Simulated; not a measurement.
# Cu2Sb: response to uniaxial strain along c, part 3 of 4

How does Cu2Sb answer uniaxial strain along c between -1.5 and +1.5 %? At each strain the lengths of a and b and the atoms relax, the angles are held, within the symmetry that is left.

DFT r2SCAN, scalar-relativistic, plane waves, PAW. Earlier steps stand in the parts before.

## (4) Reference cell for the strains

Input file input.yaml:

```yaml
crystal:
  lattice:
    - [4.0012437132, 0.0, 0.0]
    - [0.0, 4.0012437132, 0.0]
    - [0.0, 0.0, 6.0552985483]
  atoms:
    - { symbol: Cu, position: [0.0, 0.0, 0.0] }
    - { symbol: Cu, position: [0.5, 0.5, 0.0] }
    - { symbol: Cu, position: [0.0, 0.5, 0.2655415391] }
    - { symbol: Cu, position: [0.5, 0.0, 0.7344584609] }
    - { symbol: Sb, position: [0.0, 0.5, 0.7020877618] }
    - { symbol: Sb, position: [0.5, 0.0, 0.2979122382] }
basis:
  ecutwfc: 500
kpoints:
  mp_grid: { grid: [10, 10, 6] }
hamiltonian:
  xc: r2scan
scf:
  occupations: { method: gaussian, width: 0.1 }
output:
  forces: true
  stress: true
  eigenvalues: true
```

Launch:

```console
$ dft run input.yaml --threads 1 --pin off --max-ram 2560MiB --backend cpu --events-out ev --progress --plain --runs-dir out
```

Output, cut to the lines that bear on the results:

```text
Warning: RAYON_NUM_THREADS=1 ignored (pool sized by the plan → 1); use --threads N
[...]
Pseudopotentials: kind: paw
Pseudopotential: Cu, paw, valence charge 19, recommended cutoff 500 eV (meta_gga), Cu.paw
Pseudopotential: Sb, paw, valence charge 15, recommended cutoff 500 eV (meta_gga), Sb.paw
Functional definition: r2SCAN
[...]
Crystal: 6 atoms, lattice volume = 96.945 Å³
[...]
  atom   3  Cu     0.00000000     0.00000000    -0.00219014
  atom   4  Cu     0.00000000     0.00000000     0.00219014
  atom   5  Sb     0.00000000     0.00000000     0.00305156
  atom   6  Sb     0.00000000     0.00000000    -0.00305156
[...]
--- Stress (GPa, compression-positive) ---
       -0.027642       0.000000       0.000000
        0.000000      -0.027642       0.000000
        0.000000       0.000000      -0.004577
  P = ⅓ Tr σ = -0.0200 GPa (-0.200 kbar)
--- Band table (eV; the first three rows and the last of 84) ---
[...]
```

It took 83 s on 1 thread of Arm Neoverse V1, shared host; peak memory 0.81 GiB.

The crystal is set up in a cell of 6 atoms whose axes suit the strains; its energy is the zero of the series.

## (5) Strain -1.5 %

Edit input.yaml of step 4 so:

```diff
@@ -2,5 +2,5 @@
   lattice:
-    - [4.0012437132, 0.0, 0.0]
-    - [0.0, 4.0012437132, 0.0]
-    - [0.0, 0.0, 6.0552985483]
+    - [4.0162483771, 0.0, 0.0]
+    - [0.0, 4.0162483771, 0.0]
+    - [0.0, 0.0, 5.9644690701]
   atoms:
@@ -24 +24,10 @@
   eigenvalues: true
+  write_density: true
+  write_potential: true
+  elf: true
+  volumetric_format: npy
+relax:
+  adjacent_minimum: "off"
+  f_tol: 0.008
+  max_steps: 40
+  cell: { stress_tol: 0.015, fix: [c, angles] }
```

Launch:

```console
$ dft run input.yaml --threads 1 --pin off --max-ram 2560MiB --backend cpu --events-out ev --progress --plain --runs-dir out
```

Output:

```text
Warning: RAYON_NUM_THREADS=1 ignored (pool sized by the plan → 1); use --threads N
Engine: dft, aarch64-unknown-linux-gnu
Pseudopotentials: kind: paw
Pseudopotential: Cu, paw, valence charge 19, recommended cutoff 500 eV (meta_gga), Cu.paw
Pseudopotential: Sb, paw, valence charge 15, recommended cutoff 500 eV (meta_gga), Sb.paw
Functional definition: r2SCAN
  parameter k0 = 0.174
  parameter k1 = 0.065
  parameter a1 = 4.9479
  exchange = r2scan_x(k0 = k0, k1 = k1, a1 = a1)
  correlation = r2scan_c
Crystal: 6 atoms, lattice volume = 96.208 Å³
Basis set: ecut = 500 eV, 2437 PW (Γ), exchange–correlation on 120×120×180 points (64 copies of the dense FFT grid, shifted against one another)
Bands: 64, of which v1, the nominal top of the filled ones, is band 53 counted from 1 (52 counted from 0)
Symmetry: 16 space group operations
Space group: P4/nmm (ITA 129), of the structure as read, at distance tolerance 4.6e-5 Å
k-points: 84 of 600
Non-local potential: Cu, projectors of the file, l = 0: 3, l = 1: 2, l = 2: 3, l = 3: 1
Non-local potential: Sb, projectors of the file, l = 0: 2, l = 1: 2, l = 2: 2, l = 3: 2
PAW form: soft (Blöchl's): semilocal exchange-correlation on the pseudo side does not see the compensation charge
PAW frozen core: Cu, regenerated for the run's functional (the file was generated under x = pbe(κ = 0.804, μ = 0.2195149727645171), c = pbe(β = 0.06672455060314922))
PAW frozen core: Sb, regenerated for the run's functional (the file was generated under x = pbe(κ = 0.804, μ = 0.2195149727645171), c = pbe(β = 0.06672455060314922))
PAW one-centre angular grid: Cu, 590 points (default); XC on 160 Gauss nodes
PAW one-centre angular grid: Sb, 590 points (default); XC on 160 Gauss nodes
Initial density: superposition of atomic densities (neutral atoms: chi_scale 0, normalization atom), corrected by the library's trained network
Initial wavefunctions: pseudopotential atomic-orbital guess
Functional: x = r2scan, c = r2scan; τ floored in thin density (d = 2e-4 eV/Å³)
SCF iter   1: F=—  HF=-39523.098541 eV  |F-HF|=—  |Δ(HF+E_count)|=         —  Δρ=3.31e-2  dr2=6.33e-1  dr2_τ=4.47e-3  ethr=1.77e-3  ⟨swp⟩=5.4  Hψ=19438  notcnv=0  defer=91
preconditioner: auto → Kerker (q_TF=auto, 2.773 Å⁻¹)  [metal: Δε(μ)=0.027 eV  Ē_g=16.601 eV  σ=0.100 eV  W_gap=0.15  n_scr=36 (ndim 8)  ℏωp=32.6 eV  f_vac=0.010  D(μ)=1.69/eV (n_scr^D=6)]
SCF iter   2: F=—  HF=-39523.075181 eV  |F-HF|=—  |Δ(HF+E_count)|=   2.34e-2  Δρ=1.35e-2  dr2=7.45e-2  dr2_τ=5.19e-3  ethr=5.97e-4  ⟨swp⟩=2.0  Hψ=8770  notcnv=0  defer=337
SCF iter   3: F=—  HF=-39523.025857 eV  |F-HF|=—  |Δ(HF+E_count)|=   4.93e-2  Δρ=7.30e-3  dr2=3.86e-2  dr2_τ=2.51e-4  ethr=7.03e-5  ⟨swp⟩=2.0  Hψ=10037  notcnv=0  defer=337
SCF iter   4: F=—  HF=-39523.017786 eV  |F-HF|=—  |Δ(HF+E_count)|=   8.07e-3  Δρ=1.06e-3  dr2=1.02e-3  dr2_τ=2.77e-5  ethr=3.64e-5  ⟨swp⟩=1.0  Hψ=6219  notcnv=0  defer=337
SCF iter   5: F=—  HF=-39523.018936 eV  |F-HF|=—  |Δ(HF+E_count)|=   1.15e-3  Δρ=1.10e-3  dr2=7.65e-4  dr2_τ=7.53e-6  ethr=9.62e-7  ⟨swp⟩=2.0  Hψ=9327  notcnv=0  defer=337
SCF iter   6: F=—  HF=-39523.018886 eV  |F-HF|=—  |Δ(HF+E_count)|=   5.00e-5  Δρ=4.09e-4  dr2=1.77e-4  dr2_τ=2.41e-6  ethr=7.21e-7  ⟨swp⟩=2.0  Hψ=7041  notcnv=0  defer=337
SCF iter   7: F=—  HF=-39523.018892 eV  |F-HF|=—  |Δ(HF+E_count)|=   5.80e-6  Δρ=1.87e-4  dr2=5.14e-5  dr2_τ=2.99e-7  ethr=1.67e-7  ⟨swp⟩=2.5  Hψ=7236  notcnv=0  defer=337
SCF iter   8: F=—  HF=-39523.018896 eV  |F-HF|=—  |Δ(HF+E_count)|=   4.33e-6  Δρ=5.60e-5  dr2=5.77e-6  dr2_τ=4.37e-8  ethr=4.85e-8  ⟨swp⟩=2.1  Hψ=7353  notcnv=0  defer=337
SCF iter   9: F=—  HF=-39523.018896 eV  |F-HF|=—  |Δ(HF+E_count)|=   4.51e-7  Δρ=1.40e-5  dr2=7.14e-7  dr2_τ=4.25e-9  ethr=5.44e-9  ⟨swp⟩=2.0  Hψ=6960  notcnv=0  defer=337
SCF iter  10: F=—  HF=-39523.018896 eV  |F-HF|=—  |Δ(HF+E_count)|=   2.90e-8  Δρ=9.29e-6  dr2=1.50e-7  dr2_τ=7.38e-10  ethr=6.74e-10  ⟨swp⟩=2.0  Hψ=7296  notcnv=0  defer=337
SCF iter  11: F=-39523.018896 eV  HF=-39523.018896 eV  |F-HF|=8.86e-8  |Δ(HF+E_count)|=   1.46e-8  Δρ=9.65e-6  dr2=6.99e-8  dr2_τ=4.59e-10  ethr=9.43e-11  ⟨swp⟩=13.5  Hψ=36399  notcnv=0
SCF 1 converged in 11 iterations: F = -39523.018896 eV  dr2 = 6.99e-8
relax step   1: F+E_penalty+E_count = -39523.01889571 eV  Δ(F+E_penalty+E_count) = +0.000e0 eV  max|allowed force component| = 4.370e-2 eV/Å  Δτ_max = 0.0000 Å  P = +0.947 GPa  Ω = 96.208 Å³  fix = [c, alpha, beta, gamma]  reactions: c +2.235 GPa  (11 SCF iters, dr2 threshold 1.00e-7 eV, accepted)
[... 15 lines left out ...]
relax step   2: F+E_penalty+E_count = -39523.01949865 eV  Δ(F+E_penalty+E_count) = -6.029e-4 eV  max|allowed force component| = 1.298e-2 eV/Å  Δτ_max = 0.0053 Å  P = +0.568 GPa  Ω = 96.632 Å³  energy of the carried Pulay correction = -1.503e-4 eV  fix = [c, alpha, beta, gamma]  reactions: c +1.841 GPa  (8 SCF iters, dr2 threshold 2.28e-7 eV, accepted)
[... 11 lines left out ...]
relax step   3: F+E_penalty+E_count = -39523.01955881 eV  Δ(F+E_penalty+E_count) = -6.016e-5 eV  max|allowed force component| = 1.058e-2 eV/Å  Δτ_max = 0.0014 Å  P = +0.592 GPa  Ω = 96.598 Å³  energy of the carried Pulay correction = -1.382e-4 eV  fix = [c, alpha, beta, gamma]  reactions: c +1.865 GPa  (7 SCF iters, dr2 threshold 1.20e-8 eV, accepted)
[... 11 lines left out ...]
relax step   4: F+E_penalty+E_count = -39523.01959262 eV  Δ(F+E_penalty+E_count) = -3.381e-5 eV  max|allowed force component| = 2.070e-3 eV/Å  Δτ_max = 0.0017 Å  P = +0.625 GPa  Ω = 96.569 Å³  energy of the carried Pulay correction = -1.280e-4 eV  fix = [c, alpha, beta, gamma]  reactions: c +1.881 GPa  (7 SCF iters, dr2 threshold 6.99e-9 eV, accepted)
[... 12 lines left out ...]
relax step   5: F+E_penalty+E_count = -39523.01972644 eV  Δ(F+E_penalty+E_count) = -1.338e-4 eV  max|allowed force component| = 2.059e-3 eV/Å  Δτ_max = 0.0000 Å  P = +0.627 GPa  Ω = 96.569 Å³  fix = [c, alpha, beta, gamma]  reactions: c +1.883 GPa  stress off target by 1.85e-3 GPa on what of the cell is left free  SCF on the basis re-selected at this cell (its energy is not comparable with the rows above)  (8 SCF iters)
basis re-selected at this cell: Δ(F+E_penalty+E_count) = -1.338e-4 eV, ΔP = +0.002 GPa vs the last step (what re-selecting the basis moved, of the pressure what is left beyond the Pulay correction that the steps carried, after the strain that the cell walked since its last selection, with what the two solves' SCF thresholds leave and, on support functions, any second-order correction that the steps lacked; it is no measure of the basis error at this ecutwfc). This SCF's stress stands 1.85e-3 GPa from its target on what of the cell is left free (relax.cell.stress_tol is 1.50e-2 GPa) and its largest allowed force component is 2.06e-3 eV/Å (relax.f_tol is 8.00e-3 eV/Å): within both
SCF converged after 8 iterations
Free energy (F): -39523.019726 eV
Harris-Foulkes:  -39523.019726 eV  (|F-HF|=7.28e-12)
Internal energy: -39523.011169 eV  (E = F + TS)
E sigma→0 (E₀):  -39523.015448 eV
Entropy (-TS):   -0.008557 eV (-1.426 meV/atom)
Fermi energy:    14.902601 eV
--- Per-component energies (eV) ---
  E_band       = -1917.450487
  E_kinetic    = 1614.656680
  E_local      = -22237.664515  (includes V_loc(G=0)·N_el)
  E_nonlocal   = 2324.192316
  E_hartree    = 10020.888407
  E_xc         = -589.293109
  E_vxc        = -703.153701  (∫ρ·V_xc dr)
  E_paw        = -15931.939434  (= ΣΔE_a)
  E_vpaw       = -3006.635128  (= ΣTr[D̂ρ^β])
  E_aug_tail   = 0.000572  (compensation charges beyond the density's cutoff)
  E_vtau       = 49.376490  (kinetic-family band-sum trace: ∫τ·v_τ [+ j·A + Jᵃ·Aᵃ] dr)
  E_ewald      = -14723.659729
  E_core_change = -0.192358  (= ΣΔE_core)
  E_smearing   = -0.008557  (= −TS)
  E_closure    = 0.000000  (closes the sum)
  Σ components = -39523.019726   (vs F -39523.019726, Δ=0.00e0)
--- Forces (eV/Å), atoms counted from 1 ---
  atom   1  Cu     0.00000000     0.00000000    -0.00000000
  atom   2  Cu     0.00000000     0.00000000     0.00000000
  atom   3  Cu     0.00000000     0.00000000    -0.00205888
  atom   4  Cu     0.00000000     0.00000000     0.00205888
  atom   5  Sb     0.00000000     0.00000000     0.00167535
  atom   6  Sb     0.00000000     0.00000000    -0.00167535
  max |Σ_I F_I| component: 2.08e-17 eV/Å
--- Stress (GPa, compression-positive) ---
       -0.001847       0.000000       0.000000
        0.000000      -0.001847       0.000000
        0.000000       0.000000       1.883499
  P = ⅓ Tr σ = 0.6266 GPa (6.266 kbar)
--- Band table (eV; the first three rows and the last of 84) ---
  k-point 0: bands = ["-102.1779", "-102.1761", "-101.7401", "-101.7401", "-58.0495", "-58.0461", "-57.9906", "-57.9906", "-57.9757", "-57.9757", "-57.5799", "-57.5799", "-57.5795", "-57.5795", "-57.5717", "-57.5708", "-15.1085", "-15.1007", "-15.0998", "-15.0892", "-15.0799", "-15.0799", "-15.0752", "-15.0647", "-15.0617", "-15.0617", "2.0372", "4.6558", "8.0169", "10.0164", "10.2524", "10.2524", "10.4433", "10.6088", "10.7609", "11.1257", "11.1257", "11.3802", "11.6968", "11.6968", "11.7782", "11.9173", "11.9995", "12.0169", "12.1334", "12.1334", "12.2093", "12.2438", "12.2890", "12.2890", "12.3177", "13.8462", "16.3179", "16.3179", "17.0817", "17.6469", "18.0250", "19.9451", "19.9451", "20.3560", "21.6438", "22.3221", "22.6803", "22.6803"]
[... 3 lines left out ...]
--- Relaxed structure (4 steps of the walk, 4 accepted, 1 SCFs on fresh bases) ---
  F+E_penalty+E_count = -39523.01972644 eV   max|allowed force component| = 2.059e-3 eV/Å   (the final SCF, on the basis selected at the relaxed cell)
  cell:  # Å, volume = 96.5690 Å³
    - [4.023768833076239, 1.3038681117585375e-97, 0.0]
    - [1.3038681117585375e-97, 4.023768833076239, 0.0]
    - [0.0, 0.0, 5.9644690701]
  atoms:
    - { symbol: Cu, position: [2.65367438633142e-37, -1.9512311664201624e-39, 2.4236908258845245e-20] }
    - { symbol: Cu, position: [0.5, 0.5, 2.4236908258845245e-20] }
    - { symbol: Cu, position: [-8.585417132248713e-38, 0.5, 0.2642718178596003] }
    - { symbol: Cu, position: [0.5, -2.5366005163462113e-38, 0.7357281821403996] }
    - { symbol: Sb, position: [-2.029280413076969e-37, 0.5, 0.7026470102654523] }
    - { symbol: Sb, position: [0.5, 3.9024623328403243e-38, 0.29735298973454755] }
```

Run time: 6.8 min. Hardware: 1 thread of Arm Neoverse V1, shared host; peak memory 0.84 GiB.

The steps of the relaxation:

| step | energy from step 1 (eV/cell) | largest force component (eV/Å) | pressure (GPa) | volume (Å³) |
| --- | --- | --- | --- | --- |
| 1 | 0.0000 | 0.0437 | 0.95 | 96.21 |
| 2 | -0.0006 | 0.0130 | 0.57 | 96.63 |
| 3 | -0.0007 | 0.0106 | 0.59 | 96.60 |
| 4 | -0.0007 | 0.0021 | 0.62 | 96.57 |
| 5 | -0.0008 | 0.0021 | 0.63 | 96.57 |

Step 1 is the start. Step 5 repeats the geometry before it on a plane-wave basis chosen anew for that cell, so its energy need not be comparable with the rows above.

|  | before | after | change |
| --- | --- | --- | --- |
| a (Å) | 4.016 | 4.024 | +0.2 % |
| b (Å) | 4.016 | 4.024 | +0.2 % |
| c (Å) | 5.964 | 5.964 | 0.0 % |
| volume (Å³/atom) | 16.03 | 16.09 | +0.4 % |
| shortest distance (Å) | 2.558 | 2.556 | -0.1 % |
| space group (0.01 Å) | P4/nmm | P4/nmm | same |

The run keeps the 16 symmetry operations of the start, so it could not have lowered the symmetry.

Density in a lattice plane of the grid's cell (edges 4.02 and 5.96 Å, at 0.000 of the third edge), which holds Cu and Sb.

Ten even steps from ' ' (0.04 e/Å³) to '@' (70.25 e/Å³):
```
==::                          ::
                                
                                
              ..::..            
            ..==##==..          
              --++--            
                ..              
                                
                                
                                
                                
                                
              ......            
              ::--::            
              ......            
                                
                                
                                
==::                          ::
@@++..                      ..++
```
Columns run along the first of these edges and rows up along the second, over one cell in 16 and 20 even steps from the bottom left corner. Atoms in the plane (fractional): Cu at (0.00, 0.00), Cu at (0.50, 0.74), Sb at (0.50, 0.30).

ELF in the same plane.

Ten even steps from ' ' (0.00) to '@' (0.93):
```
##++--....::::......::::....--++
::::::..::::..........::::..::::
......::::....::::::....::::....
..::::::....::==++==::....::::::
::::::::..::--##@@##--::..::::::
....::....::--**%%**--::....::..
............::------::..........
    ..........................  
      ..::--------------::..    
      ::==++**********++==::    
    ..--++++==========++++--..  
  ..::======--::..::--======::..
....--====--..      ..--====--..
..::--==--::          ::--==--::
::::====--::..      ..::--====::
..::--====--::......::--====--::
......--====----------====--....
::::....::====------====::....::
##++--....::----------::....--++
@@%%==::..::::::::::::::..::==%%
```
Columns run along the first of these edges and rows up along the second, over one cell in 16 and 20 even steps from the bottom left corner. Atoms in the plane (fractional): Cu at (0.00, 0.00), Cu at (0.50, 0.74), Sb at (0.50, 0.30).

Both are smooth fields of the valence electrons: close to the nuclei they are not physical.

The highest ELF values outside the cores: 0.58 on the Sb–Cu line, 1.3 Å from Sb; 0.49 beside Sb, off the lines to its neighbours, 1.3 Å from Sb.

The free axes start from a guess of their response, and the strained ones are held. 

[end of part 3 of 4]
